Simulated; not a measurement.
# KYb3P: from a guess to a relaxed structure, part 2 of 2

Where does this trial cell of KYb3P go when cell and atoms are let free?

DFT PBE, scalar-relativistic, plane waves, PAW. The steps go on from the part before.

**4. Spin check on a coarse mesh**

input.yaml reads:

```yaml
crystal:
  lattice:
    - [5.9865479705, 0.0, 0.0]
    - [0.0, 5.9865479705, 0.0]
    - [0.0, 0.0, 5.9865479705]
  atoms:
    - { symbol: K, position: [0.0, 0.0, 0.0] }
    - { symbol: Yb, position: [0.0, 0.5, 0.0], spin: 1.0 }
    - { symbol: Yb, position: [0.0, 0.0, 0.5], spin: 1.0 }
    - { symbol: Yb, position: [0.5, 0.0, 0.0], spin: 1.0 }
    - { symbol: P, position: [0.5, 0.5, 0.5] }
basis:
  ecutwfc: 420
kpoints:
  mp_grid: { grid: [4, 4, 4] }
hamiltonian:
  xc: pbe
scf:
  occupations: { method: gaussian, width: 0.1 }
  lower_state_search: "off"
output:
  forces: true
  stress: true
  eigenvalues: true
  populations: true
magnetization:
  spin_polarized: true
```

The run is started by

```bash
$ dft run input.yaml --threads 1 --pin off --max-ram 2048MiB --backend cpu --events-out ev --progress --plain --runs-dir out
```

Log (excerpt; [...] marks lines left out):

```text
[...]
SCF converged after 21 iterations
Magnetization: 0.0001 μB (43.0001 up, 42.9999 down)
Absolute magnetization: 0.0001 μB (∫|ρ↑−ρ↓|, with the PAW one-centre terms)
Spin contamination: 0.0000 ħ² per cell (⟨S²⟩ above its minimum at these occupations)
Per-site moments (μB) at R_I (Å): [(8.699638558193268e-6, 1.234725518915625), (6.843025236686311e-6, 1.234725518915625), (6.8430252366779525e-6, 1.234725518915625), (6.843025236857187e-6, 1.234725518915625), (-1.4303936963062587e-5, 1.7461655746586344)]
Free energy (F): -43672.127137 eV
[...]
E sigma→0 (E₀):  -43672.108649 eV
Entropy (-TS):   -0.036976 eV (-7.395 meV/atom)
Fermi energy:    6.031879 eV
[...]
--- Forces (eV/Å), atoms counted from 1 ---
  atom   1  K     -0.00000000     0.00000000    -0.00000000
  atom   2  Yb     0.00000000     0.00000000     0.00000000
  atom   3  Yb     0.00000000     0.00000000     0.00000000
  atom   4  Yb     0.00000000    -0.00000000    -0.00000000
  atom   5  P      0.00000000     0.00000000     0.00000000
[...]
--- Stress (GPa, compression-positive) ---
        0.093765       0.000000       0.000000
       -0.000000       0.093765       0.000000
        0.000000       0.000000       0.093765
  P = ⅓ Tr σ = 0.0938 GPa (0.938 kbar)
--- Band table (eV; the first three rows and the last of 20) ---
[...]
--- Löwdin populations: 5 sites ---
  site symbol       q [e]    m [muB]
     0      K      8.4363     0.0000
     1     Yb     23.9523     0.0000
     2     Yb     23.9523     0.0000
     3     Yb     23.9523     0.0000
     4      P      5.3482    -0.0000
  spilling = 0.004170 (of n_electrons = 86.000000)
```

Wall time 26 s (1 thread of Intel Xeon Platinum 8488C (Sapphire Rapids), shared host); peak memory 0.65 GiB.

Per atom:

```csv
atom,Löwdin electrons
K1,8.44
Yb2,23.95
Yb3,23.95
Yb4,23.95
P5,5.35
```

The Löwdin counts miss 0.36 of the 86 electrons, which the atomic orbitals do not span, so they are no charges.

The same cell is solved with trial moments on Yb. The largest site moment that stays is 0.00 μB and the cell's total 0.00 μB. The workflow keeps spin only above 0.25 μB on a site, so the next run goes without spin.

**5. Relaxation on the finer mesh**

The end of the coarse run is made exact in the group found at a tolerance of 0.06 Å and reduced to its primitive cell.

input.yaml reads:

```yaml
crystal:
  lattice:
    - [5.9865479705, 0.0, 0.0]
    - [0.0, 5.9865479705, 0.0]
    - [0.0, 0.0, 5.9865479705]
  atoms:
    - { symbol: K, position: [0.0, 0.0, 0.0] }
    - { symbol: Yb, position: [0.0, 0.5, 0.0] }
    - { symbol: Yb, position: [0.0, 0.0, 0.5] }
    - { symbol: Yb, position: [0.5, 0.0, 0.0] }
    - { symbol: P, position: [0.5, 0.5, 0.5] }
basis:
  ecutwfc: 420
kpoints:
  mp_grid: { grid: [6, 6, 6] }
hamiltonian:
  xc: pbe
scf:
  occupations: { method: gaussian, width: 0.1 }
output:
  forces: true
  stress: true
  eigenvalues: true
relax:
  adjacent_minimum: "off"
  f_tol: 0.01
  max_steps: 80
  cell: { stress_tol: 0.05 }
```

The run is started by

```bash
$ dft run input.yaml --threads 1 --pin off --max-ram 2048MiB --backend cpu --events-out ev --progress --plain --runs-dir out
```

Log (excerpt; [...] marks lines left out):

```text
Warning: RAYON_NUM_THREADS=1 ignored (pool sized by the plan → 1); use --threads N
[...]
Pseudopotentials: kind: paw
Pseudopotential: K, paw, valence charge 9, recommended cutoff 420 eV (normal), K.paw
Pseudopotential: Yb, paw, valence charge 24, recommended cutoff 420 eV (normal), Yb.paw
Pseudopotential: P, paw, valence charge 5, recommended cutoff 420 eV (normal), P.paw
Functional definition: PBE
[...]
Crystal: 5 atoms, lattice volume = 214.550 Å³
Basis set: ecut = 420 eV, 4169 PW (Γ), exchange–correlation on 90×90×90 points (8 copies of the dense FFT grid, shifted against one another)
Bands: 52, of which v1, the nominal top of the filled ones, is band 43 counted from 1 (42 counted from 0)
Symmetry: 48 space group operations
Space group: Pm-3m (ITA 221), of the structure as read, at distance tolerance 6.0e-5 Å
k-points: 20 of 216
[...]
  atom   3  Yb     0.00000000    -0.00000000     0.00000000
  atom   4  Yb    -0.00000000    -0.00000000    -0.00000000
  atom   5  P      0.00000000    -0.00000000     0.00000000
[...]
--- Stress (GPa, compression-positive) ---
        0.017508       0.000000       0.000000
        0.000000       0.017508       0.000000
        0.000000       0.000000       0.017508
  P = ⅓ Tr σ = 0.0175 GPa (0.175 kbar)
--- Band table (eV; the first three rows and the last of 20) ---
[...]
--- Relaxed structure (1 steps of the walk, 1 accepted, 1 SCFs on fresh bases) ---
  F+E_penalty+E_count = -43672.08219903 eV   max|allowed force component| = 4.628e-29 eV/Å   (the final SCF, on the basis selected at the relaxed cell)
  cell:  # Å, volume = 214.5504 Å³
    - [5.9865479705, 0.0, 0.0]
    - [0.0, 5.9865479705, 0.0]
    - [0.0, 0.0, 5.9865479705]
  atoms:
    - { symbol: K, position: [0.0, 0.0, 0.0] }
    - { symbol: Yb, position: [0.0, 0.5, 0.0] }
    - { symbol: Yb, position: [0.0, 0.0, 0.5] }
    - { symbol: Yb, position: [0.5, 0.0, 0.0] }
    - { symbol: P, position: [0.5, 0.5, 0.5] }
```

Wall time 30 s (1 thread of Intel Xeon Platinum 8488C (Sapphire Rapids), shared host); peak memory 0.62 GiB.

The steps of the relaxation:

```csv
step,energy from step 1 (eV/cell),largest force component (eV/Å),pressure (GPa),volume (Å³)
1,0.0000,0.0000,0.02,214.55
2,0.0000,0.0000,0.02,214.55
```

Step 1 is the start. Step 2 repeats the geometry before it on a plane-wave basis chosen anew for that cell, so its energy need not be comparable with the rows above.

|  | before | after | change |
| --- | --- | --- | --- |
| a (Å) | 5.987 | 5.987 | 0.0 % |
| b (Å) | 5.987 | 5.987 | 0.0 % |
| c (Å) | 5.987 | 5.987 | 0.0 % |
| volume (Å³/atom) | 42.91 | 42.91 | 0.0 % |
| shortest distance (Å) | 2.993 | 2.993 | 0.0 % |
| space group (0.01 Å) | Pm-3m | Pm-3m | same |

Forces and stress were held to the start's 48 operations: a distortion of lower symmetry was not tested.

**6. Changing settings: ecutwfc 300 eV**

input.yaml: that of step 5 with these lines changed.

```diff
@@ -12,3 +12,3 @@
 basis:
-  ecutwfc: 420
+  ecutwfc: "300 eV"
 kpoints:
@@ -21,8 +21,3 @@
   forces: true
+  eigenvalues: true
   stress: true
-  eigenvalues: true
-relax:
-  adjacent_minimum: "off"
-  f_tol: 0.01
-  max_steps: 80
-  cell: { stress_tol: 0.05 }
```

The run is started by

```bash
$ dft run input.yaml --threads 1 --pin off --max-ram 2048MiB --backend cpu --events-out ev --progress --plain --runs-dir out
```

Log (excerpt; [...] marks lines left out):

```text
Warning: basis.ecutwfc = 300 eV is below the records' recommended 420 eV, and the density's cutoff is lower with it unless basis.ecutrho_ratio is high enough to keep the records' density cutoff: compare with a run at a higher cutoff
Warning: RAYON_NUM_THREADS=1 ignored (pool sized by the plan → 1); use --threads N
[...]
Pseudopotentials: kind: paw
Pseudopotential: K, paw, valence charge 9, recommended cutoff 420 eV (normal), K.paw
Pseudopotential: Yb, paw, valence charge 24, recommended cutoff 420 eV (normal), Yb.paw
Pseudopotential: P, paw, valence charge 5, recommended cutoff 420 eV (normal), P.paw
Functional definition: PBE
[...]
Crystal: 5 atoms, lattice volume = 214.550 Å³
Basis set: ecut = 300 eV, 2517 PW (Γ), exchange–correlation on 72×72×72 points (8 copies of the dense FFT grid, shifted against one another)
Bands: 52, of which v1, the nominal top of the filled ones, is band 43 counted from 1 (42 counted from 0)
Symmetry: 48 space group operations
Space group: Pm-3m (ITA 221), of the structure as read, at distance tolerance 6.0e-5 Å
k-points: 20 of 216
[...]
SCF iter   1: F=—  HF=-43671.932789 eV  |F-HF|=—  |Δ(HF+E_count)|=         —  Δρ=5.18e-3  dr2=5.96e-2  ethr=1.77e-3  ⟨swp⟩=8.0  Hψ=4200  notcnv=0
[...]
SCF iter  14: F=-43671.875668 eV  HF=-43671.875668 eV  |F-HF|=2.72e-8  |Δ(HF+E_count)|=   4.29e-9  Δρ=3.65e-6  dr2=2.93e-8  ethr=1.16e-10  ⟨swp⟩=13.1  Hψ=4008  notcnv=0
[...]
SCF converged after 14 iterations
Free energy (F): -43671.875668 eV
[...]
E sigma→0 (E₀):  -43671.849680 eV
Entropy (-TS):   -0.051978 eV (-10.396 meV/atom)
Fermi energy:    6.085567 eV
[...]
--- Forces (eV/Å), atoms counted from 1 ---
  atom   1  K      0.00000000    -0.00000000    -0.00000000
  atom   2  Yb     0.00000000    -0.00000000     0.00000000
  atom   3  Yb    -0.00000000    -0.00000000     0.00000000
  atom   4  Yb     0.00000000    -0.00000000    -0.00000000
  atom   5  P     -0.00000000     0.00000000     0.00000000
[...]
--- Stress (GPa, compression-positive) ---
        0.098731      -0.000000       0.000000
        0.000000       0.098731       0.000000
        0.000000       0.000000       0.098731
  P = ⅓ Tr σ = 0.0987 GPa (0.987 kbar)
--- Band table (eV; the first three rows and the last of 20) ---
[...]
```

It took 9.3 s on 1 thread of Intel Xeon Platinum 8488C (Sapphire Rapids), shared host; peak memory 0.49 GiB.

```csv
run,ending,energy change,pressure (GPa),gap (eV),force (eV/Å),cycles,time
step 5,converged,0,0.0,0.00,0.00,-,30 s
variant,converged,+41.3 meV/atom,0.1,0.00,0.00,14,9.3 s
```

Changing the cutoff moves the energy by +41.3 meV/atom. The lower cutoff gives the higher energy: the smaller basis describes the state less well. The log warns that the cutoff is under what these potentials recommend, so the shift is basis error. The variant is not converged in its settings.

**7. Results**

What follows sums up all 2 parts. Changes of volume or cell count from the first structure of part 1.

```
                              quantity                                                                      value
symmetry at the end (tolerance 0.05 Å)                                                space group Pm-3m (No. 221)
                     conventional cell  a = 5.987 Å, b = 5.987 Å, c = 5.987 Å, α = 90.00°, β = 90.00°, γ = 90.00°
                                volume                                                              42.91 Å³/atom
     energy over the elements, black P                                                              +1.30 eV/atom
                       gap on the mesh                                                               none (metal)
```

What this shows: The space group Pm-3m (No. 221) is kept, and the volume per atom grows by 84.1 % from the first guess. The formation energy is positive, so the separate elements lie lower. No finished test with a distortion of lower symmetry is shown, so the end may be a saddle point. Spin-orbit coupling is left out for Yb. Where the f shell of Ce or Yb is open, it has no Hubbard U here, which places its levels poorly. Other magnetic orders were not searched.
